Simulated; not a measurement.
**Si: rattled cells**

This session takes Si and sets out to see what random moves of the atoms cost.

Method: DFT r2SCAN, scalar-relativistic, plane waves, PAW.

2 further runs of the same task are left out: 2 set aside as unsound or not needed. Runs told in other sessions of the task aren't counted.

**1. The starting structure**

Symmetry: P6_3/mmc, No. 194, hexagonal system. Conventional cell: a = 2.639 Å, b = 2.639 Å, c = 4.553 Å, α = 90.00°, β = 90.00°, γ = 120.00°. Around Si (site symmetry -6m2) lie 12 Si at 2.64 to 2.74 Å.

As a file:

```cif
data_structure
_symmetry_space_group_name_H-M 'P 1'
_symmetry_Int_Tables_number 1
_cell_length_a 5.2628
_cell_length_b 5.2628
_cell_length_c 5.2784
_cell_angle_alpha 104.521
_cell_angle_beta 104.521
_cell_angle_gamma 119.803
_cell_volume 109.86
loop_
_atom_site_label
_atom_site_type_symbol
_atom_site_fract_x
_atom_site_fract_y
_atom_site_fract_z
_atom_site_occupancy
Si1 Si 0.45833 0.20833 0.16667 1
Si2 Si 0.95833 0.70833 0.16667 1
Si3 Si 0.45833 0.20833 0.66667 1
Si4 Si 0.95833 0.70833 0.66667 1
Si5 Si 0.04167 0.29167 0.33333 1
Si6 Si 0.54167 0.79167 0.33333 1
Si7 Si 0.04167 0.29167 0.83333 1
Si8 Si 0.54167 0.79167 0.83333 1
```

It goes back to an entry of the Materials Project, which need not be the stable form.

It is built from the cell relaxed beforehand with the same method (13.73 Å³/atom).

**2. The undisturbed cell**

Contents of input.yaml:

```yaml
crystal:
  lattice:
    - [1.3195974358, -2.2856098043, 4.5531575356]
    - [1.3195974358, -2.2856098043, -4.5531575356]
    - [2.6391948715, 4.5712196085, 0.0]
  atoms:
    - { symbol: Si, position: [0.4583333333, 0.2083333333, 0.1666666667] }
    - { symbol: Si, position: [0.9583333333, 0.7083333333, 0.1666666667] }
    - { symbol: Si, position: [0.4583333333, 0.2083333333, 0.6666666667] }
    - { symbol: Si, position: [0.9583333333, 0.7083333333, 0.6666666667] }
    - { symbol: Si, position: [0.0416666667, 0.2916666667, 0.3333333333] }
    - { symbol: Si, position: [0.5416666667, 0.7916666667, 0.3333333333] }
    - { symbol: Si, position: [0.0416666667, 0.2916666667, 0.8333333333] }
    - { symbol: Si, position: [0.5416666667, 0.7916666667, 0.8333333333] }
basis:
  ecutwfc: 500
kpoints:
  mp_grid: { grid: [14, 14, 14] }
hamiltonian:
  xc: r2scan
scf:
  occupations: { method: gaussian, width: 0.15 }
output:
  forces: true
  stress: true
  eigenvalues: true
```

Command:

```console
$ dft run input.yaml --threads 2 --pin off --max-ram 5120MiB --backend cpu --events-out ev --progress --plain --runs-dir out
```

Output:

```text
Warning: RAYON_NUM_THREADS=2 ignored (pool sized by the plan → 2); use --threads N
Engine: dft, x86_64-unknown-linux-gnu
Pseudopotentials: kind: paw
Pseudopotential: Si, paw, valence charge 4, recommended cutoff 500 eV (meta_gga), Si.paw
Functional definition: r2SCAN
  parameter k0 = 0.174
  parameter k1 = 0.065
  parameter a1 = 4.9479
  exchange = r2scan_x(k0 = k0, k1 = k1, a1 = a1)
  correlation = r2scan_c
Crystal: 8 atoms, lattice volume = 109.862 Å³
Basis set: ecut = 500 eV, 2837 PW (Γ), exchange–correlation on 160×160×160 points (64 copies of the dense FFT grid, shifted against one another)
Bands: 24, of which v1, the nominal top of the filled ones, is band 16 counted from 1 (15 counted from 0)
Symmetry: 32 space group operations
Space group: P63/mmc (ITA 194), of the structure as read, at distance tolerance 4.8e-5 Å
k-points: 428 of 2744
Non-local potential: Si, projectors of the file, l = 0: 2, l = 1: 2, l = 2: 2
PAW form: soft (Blöchl's): semilocal exchange-correlation on the pseudo side does not see the compensation charge
PAW frozen core: Si, regenerated for the run's functional (the file was generated under x = pbe(κ = 0.804, μ = 0.2195149727645171), c = pbe(β = 0.06672455060314922))
PAW one-centre angular grid: Si, 302 points (default); XC on 160 Gauss nodes
Initial density: superposition of atomic densities (neutral atoms: chi_scale 0, normalization atom), corrected by the library's trained network
Initial wavefunctions: pseudopotential atomic-orbital guess
Functional: x = r2scan, c = r2scan; τ floored in thin density (d = 2e-4 eV/Å³)
SCF iter   1: F=—  HF=-5106.914079 eV  |F-HF|=—  |Δ(HF+E_count)|=         —  Δρ=7.32e-3  dr2=5.14e-2  dr2_τ=3.99e-2  ethr=1.77e-3  ⟨swp⟩=6.3  Hψ=55597  notcnv=0  defer=7
preconditioner: auto → Kerker (q_TF=auto, 2.221 Å⁻¹)  [metal: Δε(μ)=0.003 eV  Ē_g=8.819 eV  σ=0.150 eV  W_gap=0.01  n_scr=16 (ndim 8)  ℏωp=20.0 eV  f_vac=0.000  D(μ)=2.78/eV (n_scr^D=16)]
SCF iter   2: F=—  HF=-5107.010699 eV  |F-HF|=—  |Δ(HF+E_count)|=   9.66e-2  Δρ=5.47e-3  dr2=2.86e-2  dr2_τ=3.86e-5  ethr=1.60e-4  ⟨swp⟩=2.0  Hψ=20711  notcnv=0  defer=68
SCF iter   3: F=—  HF=-5107.007630 eV  |F-HF|=—  |Δ(HF+E_count)|=   3.07e-3  Δρ=3.36e-4  dr2=6.79e-5  dr2_τ=1.71e-5  ethr=8.94e-5  ⟨swp⟩=2.5  Hψ=16469  notcnv=0  defer=68
SCF iter   4: F=—  HF=-5107.007929 eV  |F-HF|=—  |Δ(HF+E_count)|=   2.99e-4  Δρ=1.24e-4  dr2=1.14e-5  dr2_τ=1.10e-7  ethr=2.12e-7  ⟨swp⟩=2.0  Hψ=16524  notcnv=0  defer=68
SCF iter   5: F=—  HF=-5107.007948 eV  |F-HF|=—  |Δ(HF+E_count)|=   1.88e-5  Δρ=6.17e-5  dr2=3.01e-6  dr2_τ=2.45e-8  ethr=3.55e-8  ⟨swp⟩=2.0  Hψ=16335  notcnv=0  defer=68
SCF iter   6: F=—  HF=-5107.007954 eV  |F-HF|=—  |Δ(HF+E_count)|=   5.97e-6  Δρ=1.66e-5  dr2=2.14e-7  dr2_τ=3.62e-9  ethr=9.40e-9  ⟨swp⟩=2.0  Hψ=16269  notcnv=0  defer=68
SCF iter   7: F=-5107.007955 eV  HF=-5107.007955 eV  |F-HF|=7.00e-9  |Δ(HF+E_count)|=   1.03e-6  Δρ=2.04e-6  dr2=2.75e-9  dr2_τ=2.82e-11  ethr=3.13e-10  ⟨swp⟩=10.0  Hψ=51237  notcnv=0
SCF 1 converged in 7 iterations: F = -5107.007955 eV  dr2 = 2.75e-9
SCF converged after 7 iterations
Free energy (F): -5107.007955 eV
Harris-Foulkes:  -5107.007955 eV  (|F-HF|=7.00e-9)
Internal energy: -5106.976999 eV  (E = F + TS)
E sigma→0 (E₀):  -5106.992477 eV
Entropy (-TS):   -0.030956 eV (-3.870 meV/atom)
Fermi energy:    11.534609 eV
--- Per-component energies (eV) ---
  E_band       = 167.559867
  E_kinetic    = 336.895525
  E_local      = 44.257578  (includes V_loc(G=0)·N_el)
  E_nonlocal   = 192.396435
  E_hartree    = 2.773327
  E_xc         = -420.054514
  E_vxc        = -413.943924  (∫ρ·V_xc dr)
  E_paw        = -4151.626654  (= ΣΔE_a)
  E_vpaw       = -15.857533  (= ΣTr[D̂ρ^β])
  E_aug_tail   = 0.000039  (compensation charges beyond the density's cutoff)
  E_vtau       = 18.264910  (kinetic-family band-sum trace: ∫τ·v_τ [+ j·A + Jᵃ·Aᵃ] dr)
  E_ewald      = -1111.007271
  E_core_change = -0.611464  (= ΣΔE_core)
  E_smearing   = -0.030956  (= −TS)
  E_closure    = 0.000000  (closes the sum)
  Σ components = -5107.007955   (vs F -5107.007955, Δ=0.00e0)
--- Forces (eV/Å), atoms counted from 1 ---
  atom   1  Si     0.00039929     0.00023053     0.00000000
  atom   2  Si     0.00039929     0.00023053     0.00000000
  atom   3  Si     0.00039929     0.00023053     0.00000000
  atom   4  Si     0.00039929     0.00023053     0.00000000
  atom   5  Si    -0.00039929    -0.00023053    -0.00000000
  atom   6  Si    -0.00039929    -0.00023053    -0.00000000
  atom   7  Si    -0.00039929    -0.00023053    -0.00000000
  atom   8  Si    -0.00039929    -0.00023053    -0.00000000
  max |Σ_I F_I| component: 6.94e-18 eV/Å
--- Stress (GPa, compression-positive) ---
       -0.169836       0.057483       0.000000
        0.057483      -0.236212      -0.000000
        0.000000      -0.000000      -0.217752
  P = ⅓ Tr σ = -0.2079 GPa (-2.079 kbar)
--- Band table (eV; the first three rows and the last of 428) ---
  k-point 0: bands = ["-4.3748", "2.4995", "2.6591", "3.1346", "3.4268", "4.3522", "4.3522", "4.3522", "4.3522", "5.0528", "5.0528", "5.0528", "5.0528", "9.2698", "9.6747", "9.9693", "11.3342", "15.8470", "17.4470", "17.4470", "17.4470", "17.4471", "17.6761", "17.6761"]
  k-point 1: bands = ["-4.3371", "1.8850", "2.5365", "3.4626", "3.9723", "4.1218", "4.1218", "4.1218", "4.1218", "5.3539", "5.3539", "5.3539", "5.3539", "8.6186", "9.2399", "10.6870", "11.8373", "15.8798", "16.6522", "16.6522", "16.6522", "16.6522", "17.6941", "17.6941"]
  k-point 2: bands = ["-4.2240", "0.9815", "2.6475", "3.5701", "3.7722", "3.7722", "3.7722", "3.7722", "5.0588", "5.9155", "5.9155", "5.9155", "5.9155", "7.7872", "8.4783", "11.7259", "12.8031", "15.5042", "15.5042", "15.5042", "15.5042", "15.9779", "17.5541", "17.5541"]
  k-point 427: bands = ["-0.6991", "-0.6991", "-0.6991", "-0.6991", "1.0955", "1.0955", "7.3878", "7.3878", "8.4338", "8.4338", "8.5012", "8.5012", "8.6156", "8.6156", "12.8433", "12.8433", "12.8433", "12.8433", "14.0882", "14.0882", "14.0882", "14.0882", "14.4230", "14.4230"]
```

It took 20 s on 2 threads of AMD EPYC 9R45 (Zen 5), shared host; peak memory 1.5 GiB.

The cell is repeated 4 times, 8 atoms in all. Reference values: F = -5107.0080 eV; pressure -0.21 GPa; largest force 0.000 eV/Å; gap on the mesh none (metal).

**3. The scan: rattled cells**

All atoms are moved at random with no net shift, in some cells together with a random strain.

**4. rms move = 0.183 Å**

Contents of input.yaml:

```yaml
crystal:
  lattice:
    - [1.3195974358, -2.2856098043, 4.5531575356]
    - [1.3195974358, -2.2856098043, -4.5531575356]
    - [2.6391948715, 4.5712196086, 0.0]
  atoms:
    - { symbol: Si, position: [0.4631470305, 0.2202114722, 0.1652840707] }
    - { symbol: Si, position: [0.9632100476, 0.7319131146, 0.1734410386] }
    - { symbol: Si, position: [0.4435158671, 0.1777263281, 0.6349186337] }
    - { symbol: Si, position: [0.9298827717, 0.7259440154, 0.6479249817] }
    - { symbol: Si, position: [0.0225210126, 0.2446587341, 0.3436915861] }
    - { symbol: Si, position: [0.5599411492, 0.7638836014, 0.3168577758] }
    - { symbol: Si, position: [0.0828508588, 0.3441156356, 0.865779476] }
    - { symbol: Si, position: [0.5349312626, 0.7915470986, 0.8521024372] }
basis:
  ecutwfc: 500
kpoints:
  mp_grid: { grid: [14, 14, 14] }
hamiltonian:
  xc: r2scan
scf:
  occupations: { method: gaussian, width: 0.15 }
output:
  forces: true
  stress: true
  eigenvalues: true
```

Command:

```console
$ dft run input.yaml --threads 2 --pin off --max-ram 5120MiB --backend cpu --events-out ev --progress --plain --runs-dir out
```

Output:

```text
Warning: RAYON_NUM_THREADS=2 ignored (pool sized by the plan → 2); use --threads N
[... 9 set-up lines as earlier in the session ...]
Crystal: 8 atoms, lattice volume = 109.862 Å³
Basis set: ecut = 500 eV, 2837 PW (Γ), exchange–correlation on 160×160×160 points (64 copies of the dense FFT grid, shifted against one another)
Bands: 24, of which v1, the nominal top of the filled ones, is band 16 counted from 1 (15 counted from 0)
Symmetry: 1 space group operations
Space group: P1 (ITA 1), of the structure as read, at distance tolerance 4.8e-5 Å
k-points: 1376 of 2744 (time reversal used)
[... 7 set-up lines as earlier in the session ...]
SCF iter   1: F=—  HF=-5106.326091 eV  |F-HF|=—  |Δ(HF+E_count)|=         —  Δρ=6.95e-3  dr2=5.24e-2  dr2_τ=5.17e-2  ethr=1.77e-3  ⟨swp⟩=7.2  Hψ=195759  notcnv=0  defer=10
preconditioner: auto → Kerker (q_TF=auto, 2.221 Å⁻¹)  [metal: Δε(μ)=0.003 eV  Ē_g=8.850 eV  σ=0.150 eV  W_gap=0.01  n_scr=16 (ndim 8)  ℏωp=20.0 eV  f_vac=0.000  D(μ)=3.05/eV (n_scr^D=16)]
SCF iter   2: F=—  HF=-5106.416678 eV  |F-HF|=—  |Δ(HF+E_count)|=   9.06e-2  Δρ=5.13e-3  dr2=2.72e-2  dr2_τ=4.21e-5  ethr=1.64e-4  ⟨swp⟩=2.0  Hψ=66354  notcnv=0  defer=188
SCF iter   3: F=—  HF=-5106.413872 eV  |F-HF|=—  |Δ(HF+E_count)|=   2.81e-3  Δρ=3.97e-4  dr2=1.18e-4  dr2_τ=1.73e-5  ethr=8.49e-5  ⟨swp⟩=2.5  Hψ=53408  notcnv=0  defer=188
SCF iter   4: F=—  HF=-5106.414242 eV  |F-HF|=—  |Δ(HF+E_count)|=   3.71e-4  Δρ=2.01e-4  dr2=3.27e-5  dr2_τ=2.73e-7  ethr=3.68e-7  ⟨swp⟩=2.0  Hψ=53050  notcnv=0  defer=188
SCF iter   5: F=—  HF=-5106.414288 eV  |F-HF|=—  |Δ(HF+E_count)|=   4.57e-5  Δρ=5.81e-5  dr2=2.48e-6  dr2_τ=1.90e-8  ethr=1.02e-7  ⟨swp⟩=2.0  Hψ=52649  notcnv=0  defer=190
SCF iter   6: F=—  HF=-5106.414292 eV  |F-HF|=—  |Δ(HF+E_count)|=   4.26e-6  Δρ=1.84e-5  dr2=2.64e-7  dr2_τ=4.07e-9  ethr=7.76e-9  ⟨swp⟩=2.0  Hψ=52629  notcnv=0  defer=192
SCF iter   7: F=-5106.414293 eV  HF=-5106.414293 eV  |F-HF|=4.76e-8  |Δ(HF+E_count)|=   8.12e-7  Δρ=4.74e-6  dr2=1.81e-8  dr2_τ=2.26e-10  ethr=3.13e-10  ⟨swp⟩=10.3  Hψ=176610  notcnv=0
SCF 1 converged in 7 iterations: F = -5106.414293 eV  dr2 = 1.81e-8
SCF converged after 7 iterations
Free energy (F): -5106.414293 eV
Harris-Foulkes:  -5106.414293 eV  (|F-HF|=4.76e-8)
Internal energy: -5106.380064 eV  (E = F + TS)
E sigma→0 (E₀):  -5106.397178 eV
Entropy (-TS):   -0.034229 eV (-4.279 meV/atom)
Fermi energy:    11.457097 eV
--- Per-component energies (eV) ---
  E_band       = 164.312126
  E_kinetic    = 341.148140
  E_local      = 23.819471  (includes V_loc(G=0)·N_el)
  E_nonlocal   = 194.818198
  E_hartree    = 9.155229
  E_xc         = -421.512618
  E_vxc        = -415.740794  (∫ρ·V_xc dr)
  E_paw        = -4152.216154  (= ΣΔE_a)
  E_vpaw       = -16.361752  (= ΣTr[D̂ρ^β])
  E_aug_tail   = 0.000039  (compensation charges beyond the density's cutoff)
  E_vtau       = 18.317884  (kinetic-family band-sum trace: ∫τ·v_τ [+ j·A + Jᵃ·Aᵃ] dr)
  E_ewald      = -1100.980904
  E_core_change = -0.611464  (= ΣΔE_core)
  E_smearing   = -0.034229  (= −TS)
  E_closure    = -0.000000  (closes the sum)
  Σ components = -5106.414293   (vs F -5106.414293, Δ=0.00e0)
--- Forces (eV/Å), atoms counted from 1 ---
  atom   1  Si    -0.36805793    -0.24955833     0.41816002
  atom   2  Si    -0.84080119    -0.44583569     1.09479480
  atom   3  Si     0.58830675     0.05165712     0.44532318
  atom   4  Si     0.52029750     0.67505659     0.61498267
  atom   5  Si     0.58201137    -0.64740954    -0.96435160
  atom   6  Si     0.53533641     1.14046561    -1.27095857
  atom   7  Si    -0.80596636     0.76347683    -0.18528516
  atom   8  Si    -0.21112866    -1.28785183    -0.15266759
  max |Σ_I F_I| component: 2.25e-6 eV/Å
--- Stress (GPa, compression-positive) ---
        5.678354      -0.648082       0.917205
       -0.648082       5.602270       0.997954
        0.917205       0.997954       4.619623
  P = ⅓ Tr σ = 5.3001 GPa (53.001 kbar)
--- Band table (eV; the first three rows and the last of 1376) ---
  k-point 0: bands = ["-4.5714", "1.8559", "2.2777", "3.0542", "3.1345", "3.7113", "3.8162", "4.4346", "4.7483", "4.8597", "5.1791", "5.5802", "5.7500", "9.3982", "9.8253", "9.9441", "10.9580", "15.6367", "16.4185", "16.6859", "17.0248", "17.1502", "17.4950", "17.6856"]
  k-point 1: bands = ["-4.5350", "1.4290", "2.2901", "3.0028", "3.1725", "3.7431", "4.0521", "4.3298", "4.6581", "5.0600", "5.2333", "5.7639", "6.0780", "8.6729", "9.3661", "10.6357", "11.5840", "15.5578", "15.8143", "16.1957", "16.7430", "16.9247", "17.1008", "17.3568"]
  k-point 2: bands = ["-4.4259", "0.6697", "2.3511", "2.7967", "3.1122", "3.6589", "4.0074", "4.4357", "4.9442", "5.3928", "5.7582", "6.2594", "6.6431", "7.8541", "8.5468", "11.6715", "12.5957", "14.6183", "15.0438", "15.6516", "15.8680", "16.0654", "16.8752", "17.1696"]
  k-point 1375: bands = ["-1.9786", "-1.0105", "-0.3260", "-0.0672", "0.7702", "1.3106", "6.8976", "7.1483", "7.8290", "8.0672", "8.4317", "8.7071", "8.7801", "9.2004", "12.0729", "12.2898", "12.9468", "13.3197", "13.5708", "13.8426", "13.9685", "14.2123", "14.5881", "14.7306"]
```

Run time: 1.8 min. Hardware: 2 threads of AMD EPYC 9R45 (Zen 5), shared host; peak memory 3.8 GiB.

**5. At rms move = 0.243 Å**

Contents of input.yaml:

```yaml
crystal:
  lattice:
    - [1.2204986404, -2.0407991798, 4.3210477171]
    - [1.530739517, -2.4842125457, -4.6335479964]
    - [2.7847948784, 4.5443857074, 0.1326720779]
  atoms:
    - { symbol: Si, position: [0.438307582, 0.1866180118, 0.1868264645] }
    - { symbol: Si, position: [0.8807604626, 0.6786622576, 0.1269491218] }
    - { symbol: Si, position: [0.4214829107, 0.1867891347, 0.6285601422] }
    - { symbol: Si, position: [1.0199704273, 0.7708452988, 0.6768652654] }
    - { symbol: Si, position: [0.0659062821, 0.2497050565, 0.3163421602] }
    - { symbol: Si, position: [0.5403563319, 0.7663688298, 0.3416274735] }
    - { symbol: Si, position: [0.0666481702, 0.3134025761, 0.8542878803] }
    - { symbol: Si, position: [0.5665678332, 0.8476088346, 0.868541492] }
basis:
  ecutwfc: 500
kpoints:
  mp_grid: { grid: [14, 14, 14] }
hamiltonian:
  xc: r2scan
scf:
  occupations: { method: gaussian, width: 0.15 }
output:
  forces: true
  stress: true
  eigenvalues: true
```

Command:

```console
$ dft run input.yaml --threads 2 --pin off --max-ram 5120MiB --backend cpu --events-out ev --progress --plain --runs-dir out
```

Output:

```text
Warning: RAYON_NUM_THREADS=2 ignored (pool sized by the plan → 2); use --threads N
[... 9 set-up lines as earlier in the session ...]
Crystal: 8 atoms, lattice volume = 111.997 Å³
Basis set: ecut = 500 eV, 2835 PW (Γ), exchange–correlation on 144×160×160 points (64 copies of the dense FFT grid, shifted against one another)
Bands: 24, of which v1, the nominal top of the filled ones, is band 16 counted from 1 (15 counted from 0)
[... 2 set-up lines as earlier in the session ...]
k-points: 1376 of 2744 (time reversal used)
[... 7 set-up lines as earlier in the session ...]
SCF iter   1: F=—  HF=-5105.960310 eV  |F-HF|=—  |Δ(HF+E_count)|=         —  Δρ=6.27e-3  dr2=4.40e-2  dr2_τ=5.19e-2  ethr=1.77e-3  ⟨swp⟩=7.1  Hψ=196817  notcnv=0  defer=2
preconditioner: auto → Kerker (q_TF=auto, 2.214 Å⁻¹)  [metal: Δε(μ)=0.001 eV  Ē_g=8.734 eV  σ=0.150 eV  W_gap=0.00  n_scr=16 (ndim 8)  ℏωp=19.8 eV  f_vac=0.000  D(μ)=3.23/eV (n_scr^D=16)]
SCF iter   2: F=—  HF=-5106.040056 eV  |F-HF|=—  |Δ(HF+E_count)|=   7.97e-2  Δρ=4.59e-3  dr2=2.24e-2  dr2_τ=3.54e-5  ethr=1.37e-4  ⟨swp⟩=2.0  Hψ=66195  notcnv=0  defer=54
SCF iter   3: F=—  HF=-5106.037146 eV  |F-HF|=—  |Δ(HF+E_count)|=   2.91e-3  Δρ=3.67e-4  dr2=1.37e-4  dr2_τ=1.76e-5  ethr=7.01e-5  ⟨swp⟩=2.4  Hψ=52958  notcnv=0  defer=54
SCF iter   4: F=—  HF=-5106.037543 eV  |F-HF|=—  |Δ(HF+E_count)|=   3.96e-4  Δρ=1.96e-4  dr2=4.29e-5  dr2_τ=2.83e-7  ethr=4.29e-7  ⟨swp⟩=2.0  Hψ=52842  notcnv=0  defer=54
SCF iter   5: F=—  HF=-5106.037592 eV  |F-HF|=—  |Δ(HF+E_count)|=   4.93e-5  Δρ=5.85e-5  dr2=2.77e-6  dr2_τ=2.16e-8  ethr=1.34e-7  ⟨swp⟩=2.0  Hψ=52716  notcnv=0  defer=54
SCF iter   6: F=—  HF=-5106.037596 eV  |F-HF|=—  |Δ(HF+E_count)|=   3.82e-6  Δρ=1.81e-5  dr2=2.96e-7  dr2_τ=3.69e-9  ethr=8.67e-9  ⟨swp⟩=2.0  Hψ=52659  notcnv=0  defer=54
SCF iter   7: F=-5106.037596 eV  HF=-5106.037596 eV  |F-HF|=2.94e-8  |Δ(HF+E_count)|=   7.25e-7  Δρ=3.98e-6  dr2=1.53e-8  dr2_τ=1.56e-10  ethr=3.13e-10  ⟨swp⟩=10.2  Hψ=179901  notcnv=0
SCF 1 converged in 7 iterations: F = -5106.037596 eV  dr2 = 1.53e-8
SCF converged after 7 iterations
Free energy (F): -5106.037596 eV
Harris-Foulkes:  -5106.037596 eV  (|F-HF|=2.94e-8)
Internal energy: -5106.001170 eV  (E = F + TS)
E sigma→0 (E₀):  -5106.019383 eV
Entropy (-TS):   -0.036426 eV (-4.553 meV/atom)
Fermi energy:    11.142445 eV
--- Per-component energies (eV) ---
  E_band       = 156.569617
  E_kinetic    = 339.843096
  E_local      = 9.536260  (includes V_loc(G=0)·N_el)
  E_nonlocal   = 196.269989
  E_hartree    = 11.883842
  E_xc         = -420.927946
  E_vxc        = -414.822223  (∫ρ·V_xc dr)
  E_paw        = -4152.261541  (= ΣΔE_a)
  E_vpaw       = -16.342404  (= ΣTr[D̂ρ^β])
  E_aug_tail   = 0.000039  (compensation charges beyond the density's cutoff)
  E_vtau       = 18.316611  (kinetic-family band-sum trace: ∫τ·v_τ [+ j·A + Jᵃ·Aᵃ] dr)
  E_ewald      = -1089.733445
  E_core_change = -0.611464  (= ΣΔE_core)
  E_smearing   = -0.036426  (= −TS)
  E_closure    = -0.000000  (closes the sum)
  Σ components = -5106.037596   (vs F -5106.037596, Δ=0.00e0)
--- Forces (eV/Å), atoms counted from 1 ---
  atom   1  Si     0.10068983    -1.39799165     1.87424087
  atom   2  Si    -0.48455802    -0.23653082     0.93353605
  atom   3  Si     1.32169720    -0.27598958     0.89611231
  atom   4  Si    -0.61082352     1.03307099     0.13755335
  atom   5  Si     0.23419217     0.73713426    -2.58515442
  atom   6  Si     0.06239129     0.64936628    -0.97669723
  atom   7  Si    -0.26841835    -0.23407257    -0.38479179
  atom   8  Si    -0.35515073    -0.27498702     0.10520350
  max |Σ_I F_I| component: 1.99e-5 eV/Å
--- Stress (GPa, compression-positive) ---
        2.952677       0.616578       1.862106
        0.616578       7.584577      -2.870733
        1.862106      -2.870733       9.385315
  P = ⅓ Tr σ = 6.6409 GPa (66.409 kbar)
--- Band table (eV; the first three rows and the last of 1376) ---
  k-point 0: bands = ["-4.7055", "1.3518", "1.8185", "2.6841", "2.9285", "3.3398", "3.5189", "3.9398", "4.5335", "5.0496", "5.3339", "5.7352", "6.3098", "9.1587", "9.4518", "9.7049", "10.6311", "14.8623", "15.1379", "15.3558", "15.9079", "15.9164", "16.6825", "16.9567"]
  k-point 1: bands = ["-4.6717", "0.8443", "2.0339", "2.7554", "2.9704", "3.2496", "3.6737", "3.9965", "4.7391", "4.9072", "5.2778", "5.9343", "6.5350", "8.6003", "8.9106", "10.4536", "11.1020", "14.0719", "14.9731", "15.4734", "15.6918", "15.8932", "16.4715", "17.0409"]
  k-point 2: bands = ["-4.5703", "0.1147", "2.0180", "2.7836", "2.9657", "3.2425", "4.1406", "4.1714", "4.7002", "5.0264", "5.4781", "6.3611", "7.0140", "7.8349", "8.2407", "11.3929", "11.9549", "13.0460", "14.1367", "14.8846", "15.3582", "15.8025", "16.2298", "16.5459"]
  k-point 1375: bands = ["-2.1477", "-1.1650", "-0.8308", "-0.1218", "0.8104", "1.2452", "6.3786", "6.4395", "6.9707", "7.2788", "8.0490", "8.3831", "9.7458", "10.2722", "11.3533", "11.6106", "12.0552", "12.5043", "12.7313", "12.9352", "13.3675", "13.9577", "14.1187", "14.2171"]
```

Wall time 1.7 min (2 threads of AMD EPYC 9R45 (Zen 5), shared host); peak memory 3.8 GiB.

(Part 1 of 2 ends here.)
